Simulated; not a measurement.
# In2CuO4: guest atoms put in, part 3 of 4

The task, for In2CuO4: relax the crystal and put Li on empty sites and find the uptake energy and the swelling.

DFT PBE+D3(BJ), scalar-relativistic, plane waves, PAW. The steps go on from the part before.

### Step 4. The relaxation

Input file input.yaml:

```yaml
crystal:
  lattice:
    - [-1.9079410863, 1.9079410863, 5.6105655481]
    - [1.9079410863, -1.9079410863, 5.6105655481]
    - [1.9079410863, 1.9079410863, -5.6105655481]
  atoms:
    - { symbol: In, position: [0.3469560983, 0.3469560983, 0.0] }
    - { symbol: In, position: [0.6530439017, 0.6530439017, 0.0] }
    - { symbol: Cu, position: [0.0, 0.0, 0.0], spin: 0.16 }
    - { symbol: O, position: [0.5, 0.0, 0.5], spin: 0.03 }
    - { symbol: O, position: [0.0, 0.5, 0.5], spin: 0.03 }
    - { symbol: O, position: [0.75, 0.25, 0.5] }
    - { symbol: O, position: [0.25, 0.75, 0.5] }
basis:
  ecutwfc: 420
kpoints:
  mp_grid: { grid: [12, 12, 12] }
hamiltonian:
  xc: pbe
  dispersion: d3bj
scf:
  occupations: { method: gaussian, width: 0.1 }
output:
  forces: true
  stress: true
  eigenvalues: true
  populations: true
  write_density: true
  write_potential: true
  elf: true
  volumetric_format: npy
magnetization:
  spin_polarized: true
relax:
  adjacent_minimum: "off"
  f_tol: 0.02
  max_steps: 70
  cell: { stress_tol: 0.1 }
```

Run with:

```
dft run input.yaml --threads 2 --pin off --max-ram 5120MiB --backend cpu --events-out ev --progress --plain --runs-dir out
```

The program printed:

```text
Warning: RAYON_NUM_THREADS=2 ignored (pool sized by the plan → 2); use --threads N
Engine: dft, aarch64-unknown-linux-gnu
Pseudopotentials: kind: paw
Pseudopotential: In, paw, valence charge 13, recommended cutoff 420 eV (normal), In.paw
Pseudopotential: Cu, paw, valence charge 19, recommended cutoff 420 eV (normal), Cu.paw
Pseudopotential: O, paw, valence charge 6, recommended cutoff 420 eV (normal), O.paw
Functional definition: PBE
  parameter kappa = 0.804
  parameter beta = 0.06672455060314922
  exchange = pbe_x(kappa = kappa, mu = beta*pi^2/3)
  correlation = pbe_c(beta = beta)
Crystal: 7 atoms, lattice volume = 81.695 Å³
Basis set: ecut = 420 eV, 1607 PW (Γ), exchange–correlation on 90×90×90 points (8 copies of the dense FFT grid, shifted against one another)
Bands: 42, of which v1, the nominal top of the filled ones, is band 35 counted from 1 (34 counted from 0)
Symmetry: 16 space group operations
Space group: I4/mmm (ITA 139), of the structure as read, at distance tolerance 4.3e-5 Å
Magnetic group: BNS 139.531 (UNI 1191), of the structure as read, at distance tolerance 4.3e-5 Å
k-points: 163 of 1728
Non-local potential: In, projectors of the file, l = 0: 2, l = 1: 2, l = 2: 2, l = 3: 2
Non-local potential: Cu, projectors of the file, l = 0: 3, l = 1: 2, l = 2: 3, l = 3: 1
Non-local potential: O, projectors of the file, l = 0: 2, l = 1: 2, l = 2: 1
PAW form: soft (Blöchl's): semilocal exchange-correlation on the pseudo side does not see the compensation charge
PAW one-centre angular grid: In, 590 points (default); XC on 64 Gauss nodes
PAW one-centre angular grid: Cu, 590 points (default); XC on 64 Gauss nodes
PAW one-centre angular grid: O, 110 points (default); XC on 64 Gauss nodes
Initial density: superposition of atomic densities (chi_scale 0.1, normalization cell, long waves kept (reshape's long-wave potential 0.06 eV rms))
Starting moments: Σ|m| = 0.22 μB on 3 of 7 sites
Initial wavefunctions: pseudopotential atomic-orbital guess
Functional: x = pbe(κ = 0.804, μ = 0.2195149727645171), c = pbe(β = 0.06672455060314922)
SCF iter   1: F=—  HF=-20090.031790 eV  |F-HF|=—  |Δ(HF+E_count)|=         —  Δρ=3.45e-2 (↑3.45e-2 ↓3.40e-2)  dr2=2.19e0  dr2_m=3.62e-2  M=0.035 μB ∫|m|=0.056 μB  β_m=0.30  ethr=3.10e-3  ⟨swp⟩=6.0  Hψ=49610  notcnv=0  defer=44
preconditioner: auto → Kerker (q_TF=auto, 2.653 Å⁻¹)  [metal: Δε(μ)=0.041 eV  Ē_g=14.777 eV  σ=0.100 eV  W_gap=0.23  n_scr=32 (ndim 8)  ℏωp=32.1 eV  f_vac=0.000  D(μ)=0.62/eV (n_scr^D=2)]
spin=Collinear: Kerker preconditioning applied to the charge; magnetization (m = ρ↑ − ρ↓) channel mixes plain (no charge-response kernel on spin).
SCF iter   2: F=—  HF=-20089.840296 eV  |F-HF|=—  |Δ(HF+E_count)|=   1.91e-1  Δρ=2.60e-2 (↑2.60e-2 ↓2.43e-2)  dr2=1.17e0  dr2_m=1.94e-2  M=0.031 μB ∫|m|=0.049 μB  β_m=0.30  ethr=3.10e-3  ⟨swp⟩=2.0  Hψ=17202  notcnv=0  defer=123
SCF iter   3: F=—  HF=-20089.632186 eV  |F-HF|=—  |Δ(HF+E_count)|=   2.08e-1  Δρ=8.45e-3 (↑8.45e-3 ↓6.97e-3)  dr2=9.78e-2  dr2_m=1.12e-2  M=0.026 μB ∫|m|=0.041 μB  β_m=0.30  ethr=1.70e-3  ⟨swp⟩=2.0  Hψ=22980  notcnv=0  defer=844
SCF iter   4: F=—  HF=-20089.620826 eV  |F-HF|=—  |Δ(HF+E_count)|=   1.14e-2  Δρ=6.07e-3 (↑6.07e-3 ↓3.52e-3)  dr2=4.69e-2  dr2_m=6.42e-3  M=0.022 μB ∫|m|=0.035 μB  β_m=0.30  ethr=1.42e-4  ⟨swp⟩=2.0  Hψ=16880  notcnv=0  defer=898
SCF iter   5: F=—  HF=-20089.622817 eV  |F-HF|=—  |Δ(HF+E_count)|=   1.99e-3  Δρ=3.41e-3 (↑3.41e-3 ↓3.05e-3)  dr2=1.92e-2  dr2_m=3.91e-3  M=0.019 μB ∫|m|=0.029 μB  β_m=0.30  ethr=6.79e-5  ⟨swp⟩=1.0  Hψ=12770  notcnv=0  defer=898
SCF iter   6: F=—  HF=-20089.627552 eV  |F-HF|=—  |Δ(HF+E_count)|=   4.73e-3  Δρ=2.93e-3 (↑1.24e-3 ↓2.93e-3)  dr2=4.37e-3  dr2_m=2.43e-3  M=0.015 μB ∫|m|=0.024 μB  β_m=0.30  ethr=2.78e-5  ⟨swp⟩=2.0  Hψ=19413  notcnv=0  defer=898
SCF iter   7: F=—  HF=-20089.628407 eV  |F-HF|=—  |Δ(HF+E_count)|=   8.56e-4  Δρ=2.67e-3 (↑7.31e-4 ↓2.67e-3)  dr2=3.71e-3  dr2_m=1.50e-3  M=0.013 μB ∫|m|=0.020 μB  β_m=0.30  ethr=6.33e-6  ⟨swp⟩=1.9  Hψ=15460  notcnv=0  defer=922
Mixer restart at iter 7: flushing history
spin-set hold released at iteration 7 (site moments contracting): the magnetisation degrees of freedom join the quasi-Newton model from the next iteration; the mixer history was flushed
SCF iter   8: F=—  HF=-20089.628479 eV  |F-HF|=—  |Δ(HF+E_count)|=   7.14e-5  Δρ=1.79e-3 (↑7.14e-4 ↓1.79e-3)  dr2=1.47e-3  dr2_m=9.24e-4  M=0.011 μB ∫|m|=0.017 μB  β_m=0.65  ethr=5.37e-6  ⟨swp⟩=1.1  Hψ=13191  notcnv=0  defer=925
SCF iter   9: F=—  HF=-20089.629108 eV  |F-HF|=—  |Δ(HF+E_count)|=   6.30e-4  Δρ=1.27e-3 (↑6.88e-4 ↓1.27e-3)  dr2=1.90e-3  dr2_m=8.21e-5  M=0.005 μB ∫|m|=0.007 μB  β_m=0.51  ethr=2.13e-6  ⟨swp⟩=2.0  Hψ=24267  notcnv=0  defer=926
SCF iter  10: F=—  HF=-20089.628656 eV  |F-HF|=—  |Δ(HF+E_count)|=   4.53e-4  Δρ=4.06e-4 (↑4.06e-4 ↓1.69e-4)  dr2=1.77e-4  dr2_m=2.38e-5  M=0.003 μB ∫|m|=0.005 μB  β_m=0.76  ethr=2.13e-6  ⟨swp⟩=2.0  Hψ=24372  notcnv=0  defer=927
SCF iter  11: F=—  HF=-20089.628720 eV  |F-HF|=—  |Δ(HF+E_count)|=   6.40e-5  Δρ=2.22e-4 (↑2.22e-4 ↓1.15e-4)  dr2=1.01e-4  dr2_m=3.03e-6  M=0.001 μB ∫|m|=0.002 μB  β_m=0.72  ethr=2.56e-7  ⟨swp⟩=2.0  Hψ=18121  notcnv=0  defer=927
SCF iter  12: F=—  HF=-20089.628706 eV  |F-HF|=—  |Δ(HF+E_count)|=   1.41e-5  Δρ=4.39e-5 (↑3.95e-5 ↓4.39e-5)  dr2=7.95e-6  dr2_m=4.80e-8  M=0.000 μB ∫|m|=0.000 μB  β_m=0.77  ethr=1.47e-7  ⟨swp⟩=2.0  Hψ=16897  notcnv=0  defer=927
SCF iter  13: F=—  HF=-20089.628721 eV  |F-HF|=—  |Δ(HF+E_count)|=   1.50e-5  Δρ=3.00e-5 (↑3.00e-5 ↓2.68e-5)  dr2=3.86e-6  dr2_m=5.06e-9  M=0.000 μB ∫|m|=0.000 μB  β_m=0.89  ethr=1.15e-8  ⟨swp⟩=2.0  Hψ=17994  notcnv=0  defer=927
SCF iter  14: F=—  HF=-20089.628720 eV  |F-HF|=—  |Δ(HF+E_count)|=   2.76e-7  Δρ=1.33e-5 (↑9.56e-6 ↓1.33e-5)  dr2=5.27e-7  dr2_m=8.42e-9  M=-0.000 μB ∫|m|=0.000 μB  β_m=0.93  ethr=5.59e-9  ⟨swp⟩=2.0  Hψ=16244  notcnv=0  defer=927
SCF iter  15: F=—  HF=-20089.628720 eV  |F-HF|=—  |Δ(HF+E_count)|=   3.62e-8  Δρ=7.87e-6 (↑5.65e-6 ↓7.87e-6)  dr2=1.52e-7  dr2_m=6.19e-9  M=-0.000 μB ∫|m|=0.000 μB  β_m=0.89  ethr=7.64e-10  ⟨swp⟩=2.1  Hψ=21914  notcnv=0  defer=927
SCF iter  16: F=—  HF=-20089.628720 eV  |F-HF|=—  |Δ(HF+E_count)|=   2.53e-8  Δρ=2.92e-6 (↑1.35e-6 ↓2.92e-6)  dr2=1.98e-8  dr2_m=2.00e-9  M=-0.000 μB ∫|m|=0.000 μB  β_m=0.95  ethr=1.45e-10  ⟨swp⟩=12.8  Hψ=88350  notcnv=0
SCF iter  17: F=-20089.628720 eV  HF=-20089.628720 eV  |F-HF|=1.97e-9  |Δ(HF+E_count)|=   1.71e-9  Δρ=6.06e-7 (↑6.05e-7 ↓6.06e-7)  dr2=3.36e-9  dr2_m=1.67e-11  M=-0.000 μB ∫|m|=0.000 μB  ethr=2.87e-11  ⟨swp⟩=6.6  Hψ=68166  notcnv=0
WARN: the starting moments were not kept: the SCF closed with an absolute magnetisation of 5.0e-6 μB, where they sum to 0.22 μB in size (3 sites). That is at most 0.1 of that sum. Measured as dr2_m measures the in/out step, that magnetisation stands 2.2e-11 eV from none, at or under the dr2_threshold of 1.0e-7 eV: it is no larger than a step whose dr2_m would equal this threshold. The system may hold no moment; this SCF shows only that its start led to no more than that. To try another start: raise the starting moments (crystal.atoms[].spin, magnetization.per_species, magnetization.initial_magnetization, or on a non-collinear deck that types none of these the spinor_matrix: blocks that start its atoms; where the total moment is fixed, keep their sum and leave initial_magnetization as it is; typed ones take the place of any that the run laid by itself, positive ones on a crystal's lanthanoids without a Hubbard term where scf.initial_density.shell_occupations: [] is typed) or, if the notice of its spin-set hold's release reads "site moments contracting" or "site moments show no strong build", lengthen the hold (scf.mixing.spin_hold: { on: { confirm: 4 } }). Each may lead to a state that holds a moment. A second SCF, from the converged charge density, with the starting moments and any scf.initial_density.shell_occupations laid on it anew, would have followed, and was not run: the deck does not ask for one (magnetization.retry_lost_moments is false, the default). To let it run, set magnetization.retry_lost_moments: true and run the deck again, where that key's refused combinations let it; where memory then withholds it, that run's warning says so.
SCF 1 converged in 17 iterations: F = -20089.628720 eV  dr2 = 3.36e-9
relax step   1: F+E_penalty+E_count = -20089.62872023 eV  Δ(F+E_penalty+E_count) = +0.000e0 eV  max|allowed force component| = 3.013e-2 eV/Å  Δτ_max = 0.0000 Å  P = -0.052 GPa  Ω = 81.695 Å³  (17 SCF iters, dr2 threshold 1.00e-7 eV, accepted)
[... 18 lines left out ...]
relax step   2: F+E_penalty+E_count = -20089.62835746 eV  Δ(F+E_penalty+E_count) = +3.628e-4 eV  max|allowed force component| = 1.589e-2 eV/Å  Δτ_max = 0.0024 Å  P = -0.095 GPa  Ω = 81.783 Å³  energy of the carried Pulay correction = -3.768e-4 eV  (8 SCF iters, dr2 threshold 5.67e-8 eV, accepted)
[... 12 lines left out ...]
relax step   3: F+E_penalty+E_count = -20089.62866146 eV  Δ(F+E_penalty+E_count) = -3.040e-4 eV  max|allowed force component| = 2.168e-3 eV/Å  Δτ_max = 0.0010 Å  P = -0.042 GPa  Ω = 81.726 Å³  energy of the carried Pulay correction = -1.324e-4 eV  (6 SCF iters, dr2 threshold 1.07e-7 eV, accepted)
[... 13 lines left out ...]
relax step   4: F+E_penalty+E_count = -20089.62878275 eV  Δ(F+E_penalty+E_count) = -1.213e-4 eV  max|allowed force component| = 2.073e-3 eV/Å  Δτ_max = 0.0000 Å  P = -0.039 GPa  Ω = 81.726 Å³  stress off target by 4.26e-2 GPa  SCF on the basis re-selected at this cell (its energy is not comparable with the rows above)  (7 SCF iters)
basis re-selected at this cell: Δ(F+E_penalty+E_count) = -1.213e-4 eV, ΔP = +0.003 GPa vs the last step (what re-selecting the basis moved, of the pressure what is left beyond the Pulay correction that the steps carried, after the strain that the cell walked since its last selection, with what the two solves' SCF thresholds leave and, on support functions, any second-order correction that the steps lacked; it is no measure of the basis error at this ecutwfc). This SCF's stress stands 4.26e-2 GPa from its target on what of the cell is left free (relax.cell.stress_tol is 1.00e-1 GPa) and its largest allowed force component is 2.07e-3 eV/Å (relax.f_tol is 2.00e-2 eV/Å): within both
SCF converged after 7 iterations
Magnetization: -0.0000 μB (34.5000 up, 34.5000 down)
Absolute magnetization: 0.0000 μB (∫|ρ↑−ρ↓|, with the PAW one-centre terms)
Spin contamination: 0.0000 ħ² per cell (⟨S²⟩ above its minimum at these occupations)
Per-site moments (μB) at R_I (Å): [(3.266282824858371e-11, 0.9057452932662379), (3.2662890440361245e-11, 0.9057452932662376), (-2.692581780380095e-9, 0.7869036729994981), (8.753951096072729e-10, 0.7869036729994981), (8.753950702111151e-10, 0.7869036729994981), (-1.4270606564308375e-9, 0.9057452932662376), (-1.4270606517000671e-9, 0.9057452932662376)]
Free energy (F): -20089.628783 eV
Harris-Foulkes:  -20089.628783 eV  (|F-HF|=2.18e-11)
Internal energy: -20089.625377 eV  (E = F + TS)
E sigma→0 (E₀):  -20089.627080 eV
Entropy (-TS):   -0.003406 eV (-0.487 meV/atom)
Fermi energy:    11.144252 eV
--- Per-component energies (eV) ---
  E_band       = -394.862636
  E_kinetic    = 1486.960573
  E_local      = -8172.290033  (includes V_loc(G=0)·N_el)
  E_nonlocal   = 1324.674951
  E_hartree    = 3432.907375
  E_xc         = -810.610810
  E_vxc        = -685.645590  (∫ρ·V_xc dr)
  E_paw        = -10614.238305  (= ΣΔE_a)
  E_vpaw       = -1214.387178  (= ΣTr[D̂ρ^β])
  E_aug_tail   = 0.009957  (compensation charges beyond the density's cutoff)
  E_ewald      = -6735.334935
  E_disp       = -1.704148  (pairwise vdW)
  E_smearing   = -0.003406  (= −TS)
  E_closure    = 0.000000  (closes the sum)
  Σ components = -20089.628783   (vs F -20089.628783, Δ=0.00e0)
--- Forces (eV/Å), atoms counted from 1 ---
  atom   1  In     0.00000000    -0.00000000    -0.00207349
  atom   2  In     0.00000000    -0.00000000     0.00207349
  atom   3  Cu    -0.00000000    -0.00000000     0.00000000
  atom   4  O      0.00000000     0.00000000     0.00000000
  atom   5  O      0.00000000     0.00000000     0.00000000
  atom   6  O      0.00000000     0.00000000     0.00000000
  atom   7  O      0.00000000     0.00000000     0.00000000
  max |Σ_I F_I| component: 2.82e-18 eV/Å
--- Stress (GPa, compression-positive) ---
       -0.042645       0.000000       0.000000
        0.000000      -0.042645       0.000000
        0.000000      -0.000000      -0.031649
  P = ⅓ Tr σ = -0.0390 GPa (-0.390 kbar)
--- Band table (eV; the first three rows and the last of 326) ---
  k-point 0 ↑: bands = ["-101.3549", "-58.8858", "-58.8858", "-58.4244", "-7.9530", "-7.0360", "-6.2880", "-6.2662", "-2.6742", "-2.6742", "-2.5758", "-2.5063", "-2.5063", "-2.4635", "-2.4488", "-2.4158", "-2.3056", "-1.2998", "4.3595", "6.2577", "6.2577", "7.0105", "7.0105", "8.4165", "8.5846", "8.7677", "8.7677", "8.9517", "9.0493", "9.0493", "9.1995", "9.2867", "9.7071", "10.0142", "10.0142", "10.7876", "15.3162", "15.9067", "17.3782", "17.3954", "19.7345", "19.7345"]
[... 3 lines left out ...]
--- Relaxed structure (3 steps of the walk, 3 accepted, 1 SCFs on fresh bases) ---
  F+E_penalty+E_count = -20089.62878275 eV   max|allowed force component| = 2.073e-3 eV/Å   (the final SCF, on the basis selected at the relaxed cell)
  cell:  # Å, volume = 81.7260 Å³
    - [-1.9076452678775713, 1.9076452678775713, 5.614422698170996]
    - [1.9076452678775713, -1.9076452678775713, 5.614422698170996]
    - [1.9076452678775713, 1.9076452678775713, -5.614422698170996]
  atoms:
    - { symbol: In, position: [0.3468297202403737, 0.3468297202403737, 6.736787985390756e-36] }
    - { symbol: In, position: [0.6531702797596265, 0.6531702797596265, 7.502740399457217e-36] }
    - { symbol: Cu, position: [-1.1042453621684387e-20, -1.1042453621684384e-20, 2.506672121348026e-36] }
    - { symbol: O, position: [0.5, -1.1042453621684396e-20, 0.5] }
    - { symbol: O, position: [-1.1042453621684387e-20, 0.5, 0.5] }
    - { symbol: O, position: [0.75, 0.25000000000000006, 0.5] }
    - { symbol: O, position: [0.25000000000000006, 0.75, 0.5] }
--- Löwdin populations: 7 sites ---
  site symbol       q [e]    m [muB]
     0     In     11.9330     0.0000
     1     In     11.9330     0.0000
     2     Cu     17.8907    -0.0000
     3      O      6.7777     0.0000
     4      O      6.7777     0.0000
     5      O      6.7326    -0.0000
     6      O      6.7326    -0.0000
  spilling = 0.003227 (of n_electrons = 69.000000)
```

Run time: 2.3 min. Hardware: 2 threads of Arm Neoverse V2, shared host; peak memory 1 GiB.

Relaxation path:

| step | E - E(step 1) (eV/cell) | largest force component (eV/Å) | pressure (GPa) | volume (Å³) |
| --- | --- | --- | --- | --- |
| 1 | 0.0000 | 0.0301 | -0.05 | 81.70 |
| 2 | 0.0004 | 0.0159 | -0.09 | 81.78 |
| 3 | 0.0001 | 0.0022 | -0.04 | 81.73 |
| 4 | -0.0001 | 0.0021 | -0.04 | 81.73 |

Step 1 is the start. Step 4 repeats the geometry before it on a plane-wave basis chosen anew for that cell, so its energy need not be comparable with the rows above.

Lengths and angles in the start's conventional setting:

|  | before | after | change |
| --- | --- | --- | --- |
| a (Å) | 3.816 | 3.815 | 0.0 % |
| b (Å) | 3.816 | 3.815 | 0.0 % |
| c (Å) | 11.221 | 11.229 | +0.1 % |
| volume (Å³/atom) | 11.67 | 11.68 | 0.0 % |
| shortest distance (Å) | 1.908 | 1.908 | 0.0 % |
| space group (0.01 Å) | I4/mmm | I4/mmm | same |

The run keeps the 16 symmetry operations of the start, so it could not have lowered the symmetry.

Per atom:

```
atom  Löwdin electrons
 In1             11.93
 In2             11.93
 Cu3             17.89
  O4              6.78
  O5              6.78
  O6              6.73
  O7              6.73
```

The Löwdin counts miss 0.22 of the 69 electrons, which the atomic orbitals do not span, so they are no charges.

Axes a, b and c in the maps are those of this run's conventional cell (a, b, c = 3.815, 3.815, 11.229 Å).

Density in a lattice plane of the grid's cell (edges 3.82 and 11.23 Å, at 0.000 of the third edge), which holds In and Cu and O.

Ten even steps from ' ' (0.04 e/Å³) to '@' (70.06 e/Å³):
```
                
                
                
                
        ..      
                
..              
                
                
        ..      
                
                
..              
                
        ..      
                
                
                
                
@@..    ..    ..
```
Columns run along the first of these edges and rows up along the second, over one cell in 8 and 20 even steps from the bottom left corner. Atoms in the plane (fractional): In at (0.00, 0.35), In at (0.00, 0.65), Cu at (0.00, 0.00), O at (0.50, 0.50), O at (0.50, 0.00), O at (0.50, 0.75), O at (0.50, 0.25).

ELF in the same plane.

Values, 12 rows by 6 columns:
```
0.20 0.14 0.29 0.56 0.29 0.14
0.02 0.04 0.33 0.55 0.33 0.04
0.17 0.15 0.80 0.29 0.80 0.15
0.00 0.15 0.25 0.55 0.25 0.15
0.22 0.18 0.26 0.56 0.26 0.18
0.07 0.19 0.82 0.25 0.82 0.19
0.22 0.18 0.26 0.56 0.26 0.18
0.00 0.15 0.25 0.55 0.25 0.15
0.17 0.15 0.80 0.29 0.80 0.15
0.02 0.04 0.33 0.55 0.33 0.04
0.20 0.14 0.29 0.56 0.29 0.14
0.93 0.20 0.74 0.25 0.74 0.20
```
Columns run along the first of these edges and rows up along the second, over one cell in 6 and 12 even steps from the bottom left corner. Atoms in the plane (fractional): In at (0.00, 0.35), In at (0.00, 0.65), Cu at (0.00, 0.00), O at (0.50, 0.50), O at (0.50, 0.00), O at (0.50, 0.75), O at (0.50, 0.25).

Both are smooth fields of the valence electrons: close to the nuclei they are not physical.

Maxima of ELF outside the ion cores: 0.84 beside O, off the lines to its neighbours, 0.6 Å from O; 0.84 in the shell around O, 0.6 Å from O.

(Part 3 of 4 ends here.)
